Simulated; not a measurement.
# CuO2F (Imm2): tuning --threads

Aim: find the choice of --threads that runs CuO2F fastest, at PBEsol. This setting moves, with any that are tied to it; all else stays.

Everything below comes from runs of the program. Logs are shortened: lines on timing, memory, paths and dates and some standing lists are left out, and cuts for length are marked.

### 1 The structure

It takes space group Imm2 (No. 44, orthorhombic). The conventional cell has a = 3.108 Å, b = 11.644 Å, c = 4.945 Å, α = 90.00°, β = 90.00°, γ = 90.00°. Around Cu (site symmetry m) lie 3 O at 1.95 to 2.06 Å and 3 F at 2.05 to 2.10 Å. Around F (site symmetry m) lie 3 Cu at 2.05 to 2.10 Å. O (site symmetry m) is surrounded by 1 O at 1.34 Å. O (site symmetry m) has 1 O at 1.28 Å as nearest neighbours.

The cell comes from a database or a generator and needn't be the stable form of this composition.

### 2 With --threads 56

input.yaml

```yaml
crystal:
  lattice:
    - [-1.553752, 5.82193, 2.472673]
    - [1.553752, -5.82193, 2.472673]
    - [1.553752, 5.82193, -2.472673]
  atoms:
    - { symbol: Cu, position: [0.7582085, 0.406698, 0.3515105] }
    - { symbol: Cu, position: [0.0551875, 0.406698, 0.6484895] }
    - { symbol: F, position: [0.3213875, 0.075273, 0.2461145] }
    - { symbol: F, position: [0.8291585, 0.075273, 0.7538855] }
    - { symbol: O, position: [0.6806735, 0.738114, 0.9425595] }
    - { symbol: O, position: [0.7955545, 0.738114, 0.0574405] }
    - { symbol: O, position: [0.2900995, 0.7349755, 0.555124] }
    - { symbol: O, position: [0.1798515, 0.7349755, 0.444876] }
hamiltonian:
  xc: pbesol
  pseudopotentials: { kind: paw, level: accurate }
kpoints:
  mp_grid: { grid: [8, 8, 8] }
scf:
  occupations: { method: fermi_dirac, width: 0.1 }
output:
  forces: true
  stress: true
  eigenvalues: true
```

Potentials or basis: built-in PAW earlier set.

Command:

```sh
> dft run input.yaml --threads 56 --pin off --max-ram 65536MiB --backend cpu --events-out ev --progress --plain --runs-dir out
```

What it wrote:

```text
Warning: RAYON_NUM_THREADS=56 ignored (pool sized by the plan → 56); use --threads N
basis.fft_grid_basis auto: the FFT boxes are laid along the combinations [[1, 1, 0], [0, 1, 1], [0, 0, 1]] of the cell's own vectors, 4.945, 3.108 and 6.513 Å long. The dense box has 60×40×80 points. Along the cell's own vectors, as sized, it would have 80×80×80, 2.67 times as many. Of the 4 symmetry operations that the crystal satisfies within crystal.symmetry.tolerance (time reversal apart; of a slab, those that keep its plane) the dense box along the cell's own vectors carries 4, and the one as laid loses 3 of those. basis.fft_grid_basis: typed keeps the cell's own vectors: state it where this run's energies or levels are differenced outside the engine with another run's, or held beside a run that keeps those vectors.
Engine: dft, aarch64-unknown-linux-gnu
Pseudopotentials: kind: paw, level: accurate
Pseudopotential: Cu, paw, valence charge 19, recommended cutoff 1050 eV (high), Cu.paw
Pseudopotential: F, paw, valence charge 7, recommended cutoff 1300 eV (high), F.paw
Pseudopotential: O, paw, valence charge 6, recommended cutoff 900 eV (normal), O.paw#accurate
Functional definition: PBEsol
  exchange = pbesol_x
  correlation = pbesol_c
concurrent solve slots: 48 of 56 are kept, ahead of what memory takes: no pass of the eigensolver takes more rounds on 48
Crystal: 8 atoms, lattice volume = 89.470 Å³
Basis set: ecut = 1300 eV, 9489 PW (Γ), FFT grids on a1+a2, a2+a3, a3, exchange–correlation on 120×80×160 points (8 copies of the dense FFT grid, shifted against one another)
Bands: 46, of which v1, the nominal top of the filled ones, is band 38 counted from 1 (37 counted from 0)
Symmetry: 4 space group operations
Space group: Imm2 (ITA 44), of the structure as read, at distance tolerance 4.5e-5 Å
k-points: 95 of 512 (time reversal used)
Non-local potential: Cu, projectors of the file, l = 0: 3, l = 1: 3, l = 2: 3, l = 3: 1, l = 4: 1
Non-local potential: F, projectors of the file, l = 0: 2, l = 1: 2, l = 2: 1
Non-local potential: O, projectors of the file, l = 0: 2, l = 1: 2, l = 2: 2, l = 3: 1
PAW form: soft (Blöchl's): semilocal exchange-correlation on the pseudo side does not see the compensation charge
PAW frozen core: Cu, regenerated for the run's functional, and the local potential with it (the file was generated under x = pbe(κ = 0.804, μ = 0.2195149727645171), c = pbe(β = 0.06672455060314922))
PAW frozen core: F, regenerated for the run's functional, and the local potential with it (the file was generated under x = pbe(κ = 0.804, μ = 0.2195149727645171), c = pbe(β = 0.06672455060314922))
PAW frozen core: O, regenerated for the run's functional, and the local potential with it (the file was generated under x = pbe(κ = 0.804, μ = 0.2195149727645171), c = pbe(β = 0.06672455060314922))
PAW one-centre angular grid: Cu, 590 points (default); XC on 64 Gauss nodes
PAW one-centre angular grid: F, 110 points (default); XC on 64 Gauss nodes
PAW one-centre angular grid: O, 194 points (default); XC on 64 Gauss nodes
Initial density: superposition of atomic densities (chi_scale 0.1, normalization cell, long waves kept (reshape's long-wave potential 0.16 eV rms))
Initial wavefunctions: pseudopotential atomic-orbital guess
Functional: x = pbesol(κ = 0.804, μ = 0.12345679012345678), c = pbesol(β = 0.046)
SCF iter   1: F=—  HF=-17023.755486 eV  |F-HF|=—  |Δ(HF+E_count)|=         —  Δρ=2.66e-1  dr2=6.43e1  ethr=3.10e-3  ⟨swp⟩=7.0  Hψ=18079  notcnv=0  defer=29
preconditioner: auto → Resta (q_TF=auto, 2.655 Å⁻¹)  ε∞=5.6  [insulator: Δε(μ)=0.500 eV  Ē_g=14.173 eV  σ=0.100 eV  W_gap=0.84  n_scr=34 (ndim 8)  ℏωp=30.4 eV  f_vac=0.082  D(μ)=0.29/eV (n_scr^D=0)  ε∞_Penn≈5.6]
SCF iter   2: F=—  HF=-17023.553144 eV  |F-HF|=—  |Δ(HF+E_count)|=   2.02e-1  Δρ=3.15e-1  dr2=6.64e1  ethr=3.10e-3  ⟨swp⟩=4.5  Hψ=11490  notcnv=0  defer=143
preconditioner: auto → LDOS  [metal: Δε(μ)=0.012 eV  Ē_g=13.040 eV  σ=0.100 eV  W_gap=0.03  n_scr=34 (ndim 8)  ℏωp=30.4 eV  f_vac=0.072  D(μ)=7.84/eV (n_scr^D=80)  β→1.0]
SCF iter   3: F=—  HF=-17013.484218 eV  |F-HF|=—  |Δ(HF+E_count)|=    1.01e1  Δρ=1.35e-1  dr2=1.92e1  ethr=3.10e-3  ⟨swp⟩=4.1  Hψ=10085  notcnv=0  defer=120
SCF iter   4: F=—  HF=-17012.379412 eV  |F-HF|=—  |Δ(HF+E_count)|=    1.10e0  Δρ=1.27e-1  dr2=1.80e1  ethr=3.10e-3  ⟨swp⟩=3.0  Hψ=8823  notcnv=0  defer=147
SCF iter   5: F=—  HF=-17011.224488 eV  |F-HF|=—  |Δ(HF+E_count)|=    1.15e0  Δρ=2.85e-2  dr2=5.67e-1  ethr=3.10e-3  ⟨swp⟩=2.2  Hψ=5576  notcnv=0  defer=141
SCF iter   6: F=—  HF=-17011.175478 eV  |F-HF|=—  |Δ(HF+E_count)|=   4.90e-2  Δρ=1.26e-2  dr2=1.40e-1  ethr=7.46e-4  ⟨swp⟩=2.0  Hψ=5560  notcnv=0  defer=140
SCF iter   7: F=—  HF=-17011.169830 eV  |F-HF|=—  |Δ(HF+E_count)|=   5.65e-3  Δρ=6.63e-3  dr2=1.38e-2  ethr=1.84e-4  ⟨swp⟩=1.0  Hψ=4230  notcnv=0  defer=140
SCF iter   8: F=—  HF=-17011.170838 eV  |F-HF|=—  |Δ(HF+E_count)|=   1.01e-3  Δρ=8.04e-3  dr2=5.61e-2  ethr=1.82e-5  ⟨swp⟩=1.1  Hψ=4236  notcnv=0  defer=140
SCF iter   9: F=—  HF=-17011.167754 eV  |F-HF|=—  |Δ(HF+E_count)|=   3.08e-3  Δρ=2.22e-3  dr2=3.53e-3  ethr=1.82e-5  ⟨swp⟩=1.0  Hψ=4364  notcnv=0  defer=140
SCF iter  10: F=—  HF=-17011.167503 eV  |F-HF|=—  |Δ(HF+E_count)|=   2.51e-4  Δρ=1.19e-3  dr2=1.17e-3  ethr=4.65e-6  ⟨swp⟩=1.0  Hψ=4604  notcnv=0  defer=138
SCF iter  11: F=—  HF=-17011.167393 eV  |F-HF|=—  |Δ(HF+E_count)|=   1.10e-4  Δρ=4.86e-4  dr2=2.23e-4  ethr=1.55e-6  ⟨swp⟩=1.0  Hψ=4232  notcnv=0  defer=138
SCF iter  12: F=—  HF=-17011.167382 eV  |F-HF|=—  |Δ(HF+E_count)|=   1.11e-5  Δρ=8.33e-5  dr2=6.44e-6  ethr=2.94e-7  ⟨swp⟩=1.0  Hψ=4298  notcnv=0  defer=138
SCF iter  13: F=—  HF=-17011.167586 eV  |F-HF|=—  |Δ(HF+E_count)|=   2.04e-4  Δρ=9.56e-6  dr2=6.84e-8  ethr=1.32e-10  ⟨swp⟩=11.6  Hψ=22936  notcnv=0
SCF iter  14: F=-17011.167586 eV  HF=-17011.167586 eV  |F-HF|=1.31e-8  |Δ(HF+E_count)|=   6.40e-9  Δρ=4.14e-6  dr2=1.42e-8  ethr=9.00e-11  ⟨swp⟩=2.3  Hψ=14655  notcnv=0
SCF 1 converged in 14 iterations: F = -17011.167586 eV  dr2 = 1.42e-8
SCF converged after 14 iterations
Free energy (F): -17011.167586 eV
Harris-Foulkes:  -17011.167586 eV  (|F-HF|=1.31e-8)
Internal energy: -17010.999241 eV  (E = F + TS)
E sigma→0 (E₀):  -17011.083413 eV
Entropy (-TS):   -0.168345 eV (-21.043 meV/atom)
Fermi energy:    6.073307 eV
--- Per-component energies (eV) ---
  E_band       = -1248.037158
  E_kinetic    = 2732.694825
  E_local      = -15112.299959  (includes V_loc(G=0)·N_el)
  E_nonlocal   = 1453.987455
  E_hartree    = 5469.688995
  E_xc         = -841.619397
  E_vxc        = -1055.781404  (∫ρ·V_xc dr)
  E_paw        = -3669.795324  (= ΣΔE_a, less E_core_relax)
  E_vpaw       = -206.007417  (= ΣTr[D̂ρ^β], less what the cores' own moments, if any, meet on the grid)
  E_core_relax = -0.005743  (the energy of the cores' relaxation)
  E_aug_tail   = 0.000281  (compensation charges beyond the density's cutoff)
  E_ewald      = -7044.288444
  E_core_change = 0.638070  (= ΣΔE_core)
  E_smearing   = -0.168345  (= −TS)
  E_closure    = -0.000000  (closes the sum)
  Σ components = -17011.167586   (vs F -17011.167586, Δ=0.00e0)
--- Forces (eV/Å), atoms counted from 1 ---
  atom   1  Cu     0.00000000     0.12448987     0.04010084
  atom   2  Cu     0.00000000    -0.12448987     0.04010084
  atom   3  F      0.00000000    -0.08219870     0.02493144
  atom   4  F      0.00000000     0.08219870     0.02493144
  atom   5  O      0.00000000     0.49682277     0.18863782
  atom   6  O      0.00000000    -0.49682277     0.18863782
  atom   7  O      0.00000000    -0.76015029    -0.25370009
  atom   8  O      0.00000000     0.76015029    -0.25370009
  max |Σ_I F_I| component: 6.00e-5 eV/Å
--- Stress (GPa, compression-positive) ---
       -5.100880       0.000000       0.000000
        0.000000      -8.886800       0.000000
        0.000000       0.000000      -5.070371
  P = ⅓ Tr σ = -6.3527 GPa (-63.527 kbar)
--- Band table (eV; the first three rows and the last of 95) ---
  k-point 0: bands = ["-105.8130", "-105.8130", "-63.4474", "-63.4471", "-63.3337", "-63.3337", "-63.2575", "-63.2572", "-19.0757", "-18.1621", "-16.4171", "-16.0655", "-9.7321", "-8.8208", "-2.6889", "-2.0260", "-1.2607", "-0.4691", "0.1830", "0.4115", "0.4617", "1.4965", "1.5575", "1.7337", "2.2455", "3.1821", "3.2792", "3.4093", "3.5199", "3.8811", "3.8981", "4.0951", "4.1401", "4.3055", "4.9486", "5.4123", "5.7895", "6.2838", "6.6672", "6.7494", "10.3329", "11.5860", "12.6364", "12.9003", "15.4410", "15.7755"]
  k-point 1: bands = ["-105.8129", "-105.8129", "-63.4473", "-63.4471", "-63.3345", "-63.3344", "-63.2575", "-63.2572", "-19.0533", "-18.1475", "-16.3904", "-16.0625", "-9.6838", "-8.8114", "-2.6605", "-2.0201", "-1.2015", "-0.6470", "0.1877", "0.2433", "0.5049", "1.3975", "1.4972", "1.7679", "2.0519", "2.9828", "3.2137", "3.4572", "3.5707", "3.9366", "3.9898", "4.1168", "4.1992", "4.4199", "4.9677", "5.2886", "5.7201", "6.1631", "6.4916", "6.6602", "10.6124", "11.7012", "12.8931", "13.2521", "15.5313", "16.0848"]
  k-point 2: bands = ["-105.8129", "-105.8128", "-63.4472", "-63.4470", "-63.3363", "-63.3363", "-63.2573", "-63.2570", "-18.9986", "-18.1125", "-16.3181", "-16.0615", "-9.5646", "-8.7916", "-2.5803", "-2.0109", "-1.0859", "-0.9998", "-0.2325", "0.3658", "0.4915", "1.1601", "1.3136", "1.7026", "1.8419", "2.7733", "3.0757", "3.5618", "3.6815", "3.9981", "4.0831", "4.2425", "4.3074", "4.5003", "4.9065", "5.1121", "5.4691", "5.9477", "6.0713", "6.6261", "11.1753", "12.1475", "13.1147", "14.3686", "15.7360", "16.5729"]
  k-point 94: bands = ["-105.8130", "-105.8130", "-63.4474", "-63.4471", "-63.3338", "-63.3336", "-63.2575", "-63.2572", "-19.0695", "-18.1557", "-16.4494", "-16.0645", "-9.6515", "-8.8055", "-3.0064", "-2.1041", "-1.3644", "-0.4444", "0.4288", "0.6225", "0.8248", "0.8596", "1.7278", "1.7316", "2.2525", "2.7745", "3.4871", "3.5253", "3.9294", "3.9437", "4.0740", "4.1295", "4.4246", "4.4802", "4.8691", "5.1230", "5.3613", "6.1276", "6.7082", "6.8709", "9.1251", "11.7822", "12.7367", "14.6643", "14.8484", "15.6479"]
```

It took 12 s on 56 threads of Arm Neoverse N1, host not shared; peak memory 5.9 GiB.

What came out:

```yaml
Free_energy: -17011.1676 eV
Pressure: -6.4 GPa
Largest_force: 0.801 eV/Å
Band_gap_on_the_k_mesh: none (metal or under the smearing width)
```

### 3 With --threads 32

input.yaml is that of step 2.

Potentials or basis: built-in PAW earlier set.

Command:

```sh
> dft run input.yaml --threads 32 --pin off --max-ram 65536MiB --backend cpu --events-out ev --progress --plain --runs-dir out
```

Run time: 18 s. Hardware: 32 threads of Arm Neoverse N1, host not shared; peak memory 4.7 GiB.

Results (log left out):

```
Free energy            : -17011.1676 eV
Pressure               : -6.4 GPa
Largest force          : 0.801 eV/Å
Band gap on the k mesh : none (metal or under the smearing width)
```

### 4 With --threads 16

input.yaml is that of step 3.

Command:

```sh
> dft run input.yaml --threads 16 --pin off --max-ram 65536MiB --backend cpu --events-out ev --progress --plain --runs-dir out
```

Wall time 34 s (16 threads of Arm Neoverse N1, host not shared); peak memory 2.8 GiB.

It converged, with:

```
Free energy            : -17011.1676 eV
Pressure               : -6.4 GPa
Largest force          : 0.801 eV/Å
Band gap on the k mesh : none (metal or under the smearing width)
```

### 5 With --threads 8

input.yaml is that of step 4.

Command:

```sh
> dft run input.yaml --threads 8 --pin off --max-ram 65536MiB --backend cpu --events-out ev --progress --plain --runs-dir out
```

Run time: 65 s. Hardware: 8 threads of Arm Neoverse N1, host not shared; peak memory 2.2 GiB.

Results (log left out):

```yaml
Free_energy: -17011.1676 eV
Pressure: -6.4 GPa
Largest_force: 0.801 eV/Å
Band_gap_on_the_k_mesh: none (metal or under the smearing width)
```

### 6 With --threads 4

input.yaml is that of step 5.

Potentials or basis: built-in PAW earlier set.

Command:

```sh
> dft run input.yaml --threads 4 --pin off --max-ram 65536MiB --backend cpu --events-out ev --progress --plain --runs-dir out
```

Wall time 2.1 min (4 threads of Arm Neoverse N1, host not shared); peak memory 1.8 GiB.

Results (log left out):

| Property | Result |
| --- | --- |
| Free energy | -17011.1676 eV |
| Pressure | -6.4 GPa |
| Largest force | 0.801 eV/Å |
| Band gap on the k mesh | none (metal or under the smearing width) |

### 7 With --threads 2

input.yaml is that of step 6.

Command:

```sh
> dft run input.yaml --threads 2 --pin off --max-ram 65536MiB --backend cpu --events-out ev --progress --plain --runs-dir out
```

Wall time 4.2 min (2 threads of Arm Neoverse N1, host not shared); peak memory 1.7 GiB.

Results (log left out):

```
Free energy            : -17011.1676 eV
Pressure               : -6.4 GPa
Largest force          : 0.801 eV/Å
Band gap on the k mesh : none (metal or under the smearing width)
```

### 8 With --threads 1

input.yaml is that of step 7.

Command:

```sh
> dft run input.yaml --threads 1 --pin off --max-ram 65536MiB --backend cpu --events-out ev --progress --plain --runs-dir out
```

It took 8.4 min on 1 thread of Arm Neoverse N1, host not shared; peak memory 1.6 GiB.

It converged, with:

| Property | Result |
| --- | --- |
| Free energy | -17011.1676 eV |
| Pressure | -6.4 GPa |
| Largest force | 0.801 eV/Å |
| Band gap on the k mesh | none (metal or under the smearing width) |

### 9 The series at a glance

```csv
--threads,energy less the last converged row (meV/atom),SCF cycles,wall time (s),peak memory (GiB)
56,0.00,14,12,5.9
32,0.00,14,18,4.7
16,0.00,14,34,2.8
8,0.00,14,65,2.2
4,0.00,14,130,1.8
2,0.00,14,250,1.7
1,0.00,14,510,1.6
```

Fastest here: 56 (12 s); slowest of those that converged: 1 (510 s). These are single runs, one after another on one machine, so differences under about a fifth mean little.

Caveats: the run has no spin polarisation; semilocal functionals often make such compounds metallic where correlation or magnetic order opens a gap, which also shifts bond lengths; the PAW data sets come from PBE, with cores solved anew for the run's functional, which leaves a small shift of forces and pressure.
